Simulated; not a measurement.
# Hf3N4: a trial structure relaxed, part 2 of 2

Where does Hf3N4 go from the start given, structure listed in a database for this formula (Pnma, No. 62)?

DFT PBE, scalar-relativistic, plane waves, PAW. Earlier steps stand in the parts before.

## (4) The relaxation

File input.yaml:

```yaml
crystal:
  lattice:
    - [9.849408087, 0.0, 0.0]
    - [0.0, 3.2505179941, 0.0]
    - [0.0, 0.0, 10.7378034133]
  atoms:
    - { symbol: Hf, position: [0.0697677252, 0.75, 0.8749239079] }
    - { symbol: Hf, position: [0.1064367484, 0.75, 0.4069006483] }
    - { symbol: Hf, position: [0.226741839, 0.75, 0.1458914949] }
    - { symbol: Hf, position: [0.273258161, 0.25, 0.6458914949] }
    - { symbol: Hf, position: [0.3935632516, 0.25, 0.9069006483] }
    - { symbol: Hf, position: [0.4302322748, 0.25, 0.3749239079] }
    - { symbol: Hf, position: [0.5697677252, 0.75, 0.6250760921] }
    - { symbol: Hf, position: [0.6064367484, 0.75, 0.0930993517] }
    - { symbol: Hf, position: [0.726741839, 0.75, 0.3541085051] }
    - { symbol: Hf, position: [0.773258161, 0.25, 0.8541085051] }
    - { symbol: Hf, position: [0.8935632516, 0.25, 0.5930993517] }
    - { symbol: Hf, position: [0.9302322748, 0.25, 0.1250760921] }
    - { symbol: "N", position: [0.0086713459, 0.75, 0.2247442264] }
    - { symbol: "N", position: [0.1031693289, 0.25, 0.530031835] }
    - { symbol: "N", position: [0.1416063871, 0.25, 0.0174869648] }
    - { symbol: "N", position: [0.2384254201, 0.25, 0.2850199855] }
    - { symbol: "N", position: [0.2615745799, 0.75, 0.7850199855] }
    - { symbol: "N", position: [0.3583936129, 0.75, 0.5174869648] }
    - { symbol: "N", position: [0.3968306711, 0.75, 0.030031835] }
    - { symbol: "N", position: [0.4913286541, 0.25, 0.7247442264] }
    - { symbol: "N", position: [0.5086713459, 0.75, 0.2752557736] }
    - { symbol: "N", position: [0.6031693289, 0.25, 0.969968165] }
    - { symbol: "N", position: [0.6416063871, 0.25, 0.4825130352] }
    - { symbol: "N", position: [0.7384254201, 0.25, 0.2149800145] }
    - { symbol: "N", position: [0.7615745799, 0.75, 0.7149800145] }
    - { symbol: "N", position: [0.8583936129, 0.75, 0.9825130352] }
    - { symbol: "N", position: [0.8968306711, 0.75, 0.469968165] }
    - { symbol: "N", position: [0.9913286541, 0.25, 0.7752557736] }
basis:
  ecutwfc: 420
kpoints:
  mp_grid: { grid: [4, 8, 4] }
hamiltonian:
  xc: pbe
scf:
  occupations: { method: gaussian, width: 0.02 }
output:
  forces: true
  stress: true
  eigenvalues: true
relax:
  adjacent_minimum: "off"
  f_tol: 0.01
  max_steps: 80
  cell: { stress_tol: 0.05 }
```

Launch:

```bash
$ dft run input.yaml --threads 4 --pin off --max-ram 10240MiB --backend cpu --events-out ev --progress --plain --runs-dir out
```

Output:

```text
Warning: RAYON_NUM_THREADS=4 ignored (pool sized by the plan → 4); use --threads N
Engine: dft, x86_64-unknown-linux-gnu
Pseudopotentials: kind: paw
Pseudopotential: Hf, paw, valence charge 26, recommended cutoff 420 eV (normal), Hf.paw
Pseudopotential: N, paw, valence charge 5, recommended cutoff 420 eV (normal), N.paw
Functional definition: PBE
  parameter kappa = 0.804
  parameter beta = 0.06672455060314922
  exchange = pbe_x(kappa = kappa, mu = beta*pi^2/3)
  correlation = pbe_c(beta = beta)
Crystal: 28 atoms, lattice volume = 343.778 Å³
Basis set: ecut = 420 eV, 6741 PW (Γ), exchange–correlation on 144×48×144 points (8 copies of the dense FFT grid, shifted against one another)
Bands: 236, of which v1, the nominal top of the filled ones, is band 196 counted from 1 (195 counted from 0)
Symmetry: 8 space group operations
Space group: Pnma (ITA 62), of the structure as read, at distance tolerance 7.0e-5 Å
k-points: 45 of 128
Non-local potential: Hf, projectors of the file, l = 0: 3, l = 1: 2, l = 2: 2, l = 3: 3
Non-local potential: N, projectors of the file, l = 0: 2, l = 1: 2, l = 2: 1
PAW form: soft (Blöchl's): semilocal exchange-correlation on the pseudo side does not see the compensation charge
PAW one-centre angular grid: Hf, 590 points (default); XC on 64 Gauss nodes
PAW one-centre angular grid: N, 110 points (default); XC on 64 Gauss nodes
Initial density: superposition of atomic densities (neutral atoms: chi_scale 0, normalization atom), corrected by the library's trained network
Initial wavefunctions: pseudopotential atomic-orbital guess
Functional: x = pbe(κ = 0.804, μ = 0.2195149727645171), c = pbe(β = 0.06672455060314922)
SCF iter   1: F=—  HF=-194844.838415 eV  |F-HF|=—  |Δ(HF+E_count)|=         —  Δρ=5.24e-3  dr2=2.26e-1  ethr=1.77e-3  ⟨swp⟩=4.7  Hψ=30365  notcnv=0  defer=555
preconditioner: auto → Resta (q_TF=auto, 2.789 Å⁻¹)  ε∞=5.8  [insulator: Δε(μ)=1.024 eV  Ē_g=17.447 eV  σ=0.020 eV  W_gap=1.00  n_scr=138 (ndim 8)  ℏωp=38.4 eV  f_vac=0.016  D(μ)=0.00/eV (n_scr^D=0)  ε∞_Penn≈5.8]
SCF iter   2: F=—  HF=-194844.805020 eV  |F-HF|=—  |Δ(HF+E_count)|=   3.34e-2  Δρ=2.41e-3  dr2=2.34e-2  ethr=5.77e-5  ⟨swp⟩=2.0  Hψ=17881  notcnv=0  defer=1564
SCF iter   3: F=—  HF=-194844.802550 eV  |F-HF|=—  |Δ(HF+E_count)|=   2.47e-3  Δρ=1.08e-3  dr2=6.06e-3  ethr=5.97e-6  ⟨swp⟩=2.0  Hψ=14753  notcnv=0  defer=1564
SCF iter   4: F=—  HF=-194844.802014 eV  |F-HF|=—  |Δ(HF+E_count)|=   5.36e-4  Δρ=3.26e-4  dr2=3.76e-4  ethr=1.55e-6  ⟨swp⟩=2.1  Hψ=17042  notcnv=0  defer=1564
SCF iter   5: F=—  HF=-194844.801958 eV  |F-HF|=—  |Δ(HF+E_count)|=   5.55e-5  Δρ=1.35e-4  dr2=6.28e-5  ethr=9.58e-8  ⟨swp⟩=2.0  Hψ=17874  notcnv=0  defer=1564
SCF iter   6: F=—  HF=-194844.802496 eV  |F-HF|=—  |Δ(HF+E_count)|=   5.37e-4  Δρ=5.78e-5  dr2=9.65e-6  ethr=1.60e-8  ⟨swp⟩=2.0  Hψ=18200  notcnv=0  defer=1564
SCF iter   7: F=—  HF=-194844.802498 eV  |F-HF|=—  |Δ(HF+E_count)|=   2.04e-6  Δρ=3.22e-5  dr2=3.15e-6  ethr=2.46e-9  ⟨swp⟩=2.0  Hψ=17876  notcnv=0  defer=1564
SCF iter   8: F=—  HF=-194844.802498 eV  |F-HF|=—  |Δ(HF+E_count)|=   5.64e-8  Δρ=7.29e-6  dr2=1.40e-7  ethr=8.05e-10  ⟨swp⟩=2.0  Hψ=15716  notcnv=0  defer=1564
SCF iter   9: F=-194844.802498 eV  HF=-194844.802498 eV  |F-HF|=6.69e-10  |Δ(HF+E_count)|=   2.86e-8  Δρ=1.59e-6  dr2=8.67e-9  ethr=2.55e-11  ⟨swp⟩=10.5  Hψ=49526  notcnv=0
SCF 1 converged in 9 iterations: F = -194844.802498 eV  dr2 = 8.67e-9
relax step   1: F+E_penalty+E_count = -194844.80249764 eV  Δ(F+E_penalty+E_count) = +0.000e0 eV  max|allowed force component| = 1.776e-2 eV/Å  Δτ_max = 0.0000 Å  P = +0.126 GPa  Ω = 343.778 Å³  (9 SCF iters, dr2 threshold 1.00e-7 eV, accepted)
[... 12 lines left out ...]
relax step   2: F+E_penalty+E_count = -194844.80138515 eV  Δ(F+E_penalty+E_count) = +1.112e-3 eV  max|allowed force component| = 1.441e-2 eV/Å  Δτ_max = 0.0033 Å  P = -0.076 GPa  Ω = 344.144 Å³  energy of the carried Pulay correction = -1.153e-3 eV  (6 SCF iters, dr2 threshold 8.27e-8 eV, accepted)
[... 9 lines left out ...]
relax step   3: F+E_penalty+E_count = -194844.80194485 eV  Δ(F+E_penalty+E_count) = -5.597e-4 eV  max|allowed force component| = 7.699e-3 eV/Å  Δτ_max = 0.0017 Å  P = -0.020 GPa  Ω = 344.045 Å³  energy of the carried Pulay correction = -8.413e-4 eV  (5 SCF iters, dr2 threshold 7.86e-8 eV, accepted)
[... 8 lines left out ...]
relax step   4: F+E_penalty+E_count = -194844.80273158 eV  Δ(F+E_penalty+E_count) = -7.867e-4 eV  max|allowed force component| = 7.722e-3 eV/Å  Δτ_max = 0.0000 Å  P = -0.016 GPa  Ω = 344.045 Å³  stress off target by 3.39e-2 GPa  SCF on the basis re-selected at this cell (its energy is not comparable with the rows above)  (5 SCF iters)
basis re-selected at this cell: Δ(F+E_penalty+E_count) = -7.867e-4 eV, ΔP = +0.004 GPa vs the last step (what re-selecting the basis moved, of the pressure what is left beyond the Pulay correction that the steps carried, after the strain that the cell walked since its last selection, with what the two solves' SCF thresholds leave and, on support functions, any second-order correction that the steps lacked; it is no measure of the basis error at this ecutwfc). This SCF's stress stands 3.39e-2 GPa from its target on what of the cell is left free (relax.cell.stress_tol is 5.00e-2 GPa) and its largest allowed force component is 7.72e-3 eV/Å (relax.f_tol is 1.00e-2 eV/Å): within both
SCF converged after 5 iterations
Free energy (F): -194844.802732 eV
Harris-Foulkes:  -194844.802732 eV  (|F-HF|=5.82e-11)
Internal energy: -194844.802732 eV  (E = F + TS)
E sigma→0 (E₀):  -194844.802732 eV
Fermi energy:    18.463163 eV
--- Per-component energies (eV) ---
  E_band       = 795.711495
  E_kinetic    = 7153.206019
  E_local      = -64890.019557  (includes V_loc(G=0)·N_el)
  E_nonlocal   = -14190.875035
  E_hartree    = 30185.184747
  E_xc         = -4567.922180
  E_vxc        = -4424.781374  (∫ρ·V_xc dr)
  E_paw        = -85164.654318  (= ΣΔE_a)
  E_vpaw       = 16777.810066  (= ΣTr[D̂ρ^β])
  E_aug_tail   = 0.001524  (compensation charges beyond the density's cutoff)
  E_ewald      = -63369.723931
  E_smearing   = -0.000000  (= −TS)
  E_closure    = 0.000000  (closes the sum)
  Σ components = -194844.802732   (vs F -194844.802732, Δ=0.00e0)
--- Forces (eV/Å), atoms counted from 1 ---
  atom   1  Hf     0.00522784    -0.00000000     0.00151165
  atom   2  Hf    -0.00383494     0.00000000     0.00348588
  atom   3  Hf    -0.00754262     0.00000000     0.00561765
  atom   4  Hf     0.00754262     0.00000000     0.00561765
  atom   5  Hf     0.00383494     0.00000000     0.00348588
  atom   6  Hf    -0.00522784     0.00000000     0.00151165
  atom   7  Hf     0.00522784     0.00000000    -0.00151165
  atom   8  Hf    -0.00383494     0.00000000    -0.00348588
  atom   9  Hf    -0.00754262     0.00000000    -0.00561765
  atom  10  Hf     0.00754262     0.00000000    -0.00561765
  atom  11  Hf     0.00383494     0.00000000    -0.00348588
  atom  12  Hf    -0.00522784    -0.00000000    -0.00151165
  atom  13  N      0.00705219     0.00000000     0.00523028
  atom  14  N     -0.00031949    -0.00000000    -0.00772159
  atom  15  N     -0.00184272     0.00000000    -0.00129199
  atom  16  N      0.00160123     0.00000000    -0.00470468
  atom  17  N     -0.00160123     0.00000000    -0.00470468
  atom  18  N      0.00184272     0.00000000    -0.00129199
  atom  19  N      0.00031949    -0.00000000    -0.00772159
  atom  20  N     -0.00705219    -0.00000000     0.00523028
  atom  21  N      0.00705219    -0.00000000    -0.00523028
  atom  22  N     -0.00031949    -0.00000000     0.00772159
  atom  23  N     -0.00184272     0.00000000     0.00129199
  atom  24  N      0.00160123    -0.00000000     0.00470468
  atom  25  N     -0.00160123    -0.00000000     0.00470468
  atom  26  N      0.00184272     0.00000000     0.00129199
  atom  27  N      0.00031949    -0.00000000     0.00772159
  atom  28  N     -0.00705219     0.00000000    -0.00523028
  max |Σ_I F_I| component: 3.84e-18 eV/Å
--- Stress (GPa, compression-positive) ---
        0.016223       0.000000       0.000000
        0.000000      -0.033923       0.000000
        0.000000       0.000000      -0.029582
  P = ⅓ Tr σ = -0.0158 GPa (-0.158 kbar)
--- Band table (eV; the first three rows and the last of 45) ---
  k-point 0: bands = ["-43.5617", "-43.5610", "-43.5604", "-43.5604", "-43.4020", "-43.4011", "-43.3889", "-43.3881", "-43.2658", "-43.2655", "-43.2583", "-43.2582", "-12.5880", "-12.5038", "-12.4924", "-12.4778", "-12.4475", "-12.4445", "-12.3730", "-12.3702", "-12.2580", "-12.2362", "-12.2090", "-12.1730", "-12.1555", "-12.1050", "-12.1036", "-12.0896", "-12.0826", "-12.0826", "-12.0734", "-12.0124", "-12.0078", "-12.0073", "-12.0057", "-12.0053", "-11.9900", "-11.9886", "-11.9865", "-11.9544", "-11.9472", "-11.9369", "-11.9295", "-11.9051", "-11.8210", "-11.8147", "-11.7897", "-11.7866", "2.8668", "3.7888", "3.8920", "3.9161", "4.0409", "4.3089", "4.3153", "4.3658", "4.6233", "4.6627", "5.0172", "5.0234", "5.0407", "5.1311", "5.2798", "5.2890", "6.5165", "6.5177", "6.5178", "6.5182", "6.5285", "6.5287", "6.5289", "6.5290", "6.5318", "6.5324", "6.5329", "6.5331", "6.5433", "6.5434", "6.5437", "6.5437", "6.5582", "6.5613", "6.5665", "6.5764", "6.5811", "6.5813", "6.5825", "6.5828", "6.5995", "6.6075", "6.6084", "6.6116", "6.6699", "6.6700", "6.6816", "6.6827", "6.6828", "6.6866", "6.6955", "6.6957", "6.6957", "6.6963", "6.7010", "6.7014", "6.7074", "6.7089", "6.7125", "6.7156", "6.7161", "6.7171", "6.7232", "6.7262", "6.7290", "6.7292", "6.7343", "6.7359", "6.7681", "6.7756", "6.8213", "6.8257", "6.8347", "6.8350", "6.8351", "6.8374", "6.8394", "6.8421", "6.8454", "6.8463", "6.8484", "6.8500", "6.8500", "6.8512", "6.8591", "6.8591", "6.8650", "6.8653", "6.8761", "6.8763", "6.8821", "6.8827", "6.8892", "6.8896", "6.9118", "6.9178", "6.9789", "7.0131", "7.0343", "7.0799", "11.9064", "12.3207", "12.7779", "12.7868", "13.1592", "13.2217", "13.3716", "13.4846", "13.5957", "13.8225", "13.8817", "13.9311", "14.0373", "14.1139", "14.1420", "14.3121", "14.4390", "14.4981", "14.5051", "14.6748", "14.6945", "14.7721", "14.7772", "14.8774", "14.9296", "15.0636", "15.0835", "15.2608", "15.2904", "15.3136", "15.8161", "15.8623", "15.9220", "15.9310", "15.9675", "16.1054", "16.1069", "16.1220", "16.2302", "16.4531", "17.0238", "17.0991", "17.2578", "17.3261", "17.4478", "17.5138", "17.5665", "17.9673", "18.9590", "19.3708", "19.5839", "19.7952", "20.1053", "20.7277", "21.0810", "21.1316", "21.3912", "21.5798", "21.6425", "21.7206", "21.7223", "21.7641", "21.8116", "22.1353", "22.1781", "22.2072", "22.3820", "22.4936", "22.5038", "22.5788", "22.6311", "22.8209", "22.9436", "22.9680", "22.9802", "22.9917", "22.9935", "23.0274", "23.0399", "23.1144", "23.3496", "23.5465", "23.5882", "23.5904", "23.6738", "23.9406", "24.1525", "24.3964"]
[... 3 lines left out ...]
--- Relaxed structure (3 steps of the walk, 3 accepted, 1 SCFs on fresh bases) ---
  F+E_penalty+E_count = -194844.80273158 eV   max|allowed force component| = 7.722e-3 eV/Å   (the final SCF, on the basis selected at the relaxed cell)
  cell:  # Å, volume = 344.0447 Å³
    - [9.853562202531274, 0.0, 0.0]
    - [0.0, 3.2506303428719114, 0.0]
    - [0.0, 0.0, 10.741230352097109]
  atoms:
    - { symbol: Hf, position: [0.06979099778992091, 0.7499999999999997, 0.8750014744371051] }
    - { symbol: Hf, position: [0.10633785687483968, 0.7499999999999997, 0.406798227025917] }
    - { symbol: Hf, position: [0.22671932796698635, 0.7499999999999997, 0.14584203377469399] }
    - { symbol: Hf, position: [0.2732806720330136, 0.24999999999999994, 0.645842033774694] }
    - { symbol: Hf, position: [0.39366214312516024, 0.24999999999999994, 0.9067982270259168] }
    - { symbol: Hf, position: [0.43020900221007896, 0.24999999999999994, 0.37500147443710496] }
    - { symbol: Hf, position: [0.5697909977899207, 0.7499999999999997, 0.6249985255628948] }
    - { symbol: Hf, position: [0.6063378568748394, 0.7499999999999997, 0.09320177297408291] }
    - { symbol: Hf, position: [0.7267193279669861, 0.7499999999999997, 0.35415796622530593] }
    - { symbol: Hf, position: [0.7732806720330135, 0.24999999999999994, 0.8541579662253058] }
    - { symbol: Hf, position: [0.8936621431251603, 0.24999999999999994, 0.5932017729740829] }
    - { symbol: Hf, position: [0.9302090022100787, 0.24999999999999994, 0.12499852556289491] }
    - { symbol: N, position: [0.008677695287268186, 0.7499999999999997, 0.2246439378266327] }
    - { symbol: N, position: [0.10319979029426242, 0.24999999999999994, 0.5298933610292967] }
    - { symbol: N, position: [0.14157557313279365, 0.24999999999999994, 0.01749492677736027] }
    - { symbol: N, position: [0.2385702060338272, 0.24999999999999994, 0.28491626829278405] }
    - { symbol: N, position: [0.2614297939661727, 0.7499999999999997, 0.7849162682927837] }
    - { symbol: N, position: [0.3584244268672062, 0.7499999999999997, 0.5174949267773602] }
    - { symbol: N, position: [0.3968002097057375, 0.7499999999999997, 0.02989336102929697] }
    - { symbol: N, position: [0.49132230471273164, 0.24999999999999994, 0.7246439378266327] }
    - { symbol: N, position: [0.508677695287268, 0.7499999999999997, 0.27535606217336717] }
    - { symbol: N, position: [0.6031997902942623, 0.24999999999999994, 0.9701066389707029] }
    - { symbol: N, position: [0.6415755731327936, 0.24999999999999994, 0.4825050732226397] }
    - { symbol: N, position: [0.7385702060338271, 0.24999999999999994, 0.21508373170721592] }
    - { symbol: N, position: [0.7614297939661726, 0.7499999999999997, 0.7150837317072158] }
    - { symbol: N, position: [0.8584244268672061, 0.7499999999999997, 0.9825050732226397] }
    - { symbol: N, position: [0.8968002097057375, 0.7499999999999997, 0.4701066389707031] }
    - { symbol: N, position: [0.9913223047127316, 0.24999999999999994, 0.775356062173367] }
```

Run time: 4.2 min. Hardware: 4 threads of Intel Xeon Platinum 8259CL at 2.50GHz (Skylake/Cascade Lake), shared host; peak memory 3.6 GiB.

Relaxation path:

| step | energy from step 1 (eV/cell) | largest force component (eV/Å) | pressure (GPa) | volume (Å³) |
| --- | --- | --- | --- | --- |
| 1 | 0.0000 | 0.0178 | 0.13 | 343.78 |
| 2 | 0.0011 | 0.0144 | -0.08 | 344.14 |
| 3 | 0.0006 | 0.0077 | -0.02 | 344.04 |
| 4 | -0.0002 | 0.0077 | -0.02 | 344.04 |

Step 1 is the start. Step 4 repeats the geometry before it on a plane-wave basis chosen anew for that cell, so its energy need not be comparable with the rows above.

|  | before | after | change |
| --- | --- | --- | --- |
| a (Å) | 9.849 | 9.854 | 0.0 % |
| b (Å) | 3.251 | 3.251 | 0.0 % |
| c (Å) | 10.738 | 10.741 | 0.0 % |
| volume (Å³/atom) | 12.28 | 12.29 | +0.1 % |
| shortest distance (Å) | 2.087 | 2.088 | +0.1 % |
| space group (0.01 Å) | Pnma | Pnma | same |

Forces and stress were held to the start's 8 operations: a distortion of lower symmetry was not tested.

## (5) Results

The summary covers parts 1 to 2. Changes of volume or cell count from the first structure of part 1.

Formation energies count from the elements, computed with the same settings in runs not shown here.

```
                          quantity                                                                       value
                              cell  a = 9.854 Å, b = 3.251 Å, c = 10.741 Å, α = 90.00°, β = 90.00°, γ = 90.00°
                       space group                                                               Pnma (No. 62)
                            volume                                                               12.29 Å³/atom
                   gap on the mesh                                                                     0.99 eV
formation energy from the elements                                                              -1.581 eV/atom
```

The space group stayed Pnma, and from the first guess the volume went from 11.98 to 12.29 Å³/atom. With -1.58 eV/atom it lies under the elements, which doesn't yet make it stable against other compounds of them. These runs have no spin-orbit coupling; with Hf it would split and shift bands.

The gaps are Kohn-Sham values of a semilocal functional, not quasiparticle or optical gaps. Such gaps usually fall short of the measured ones.
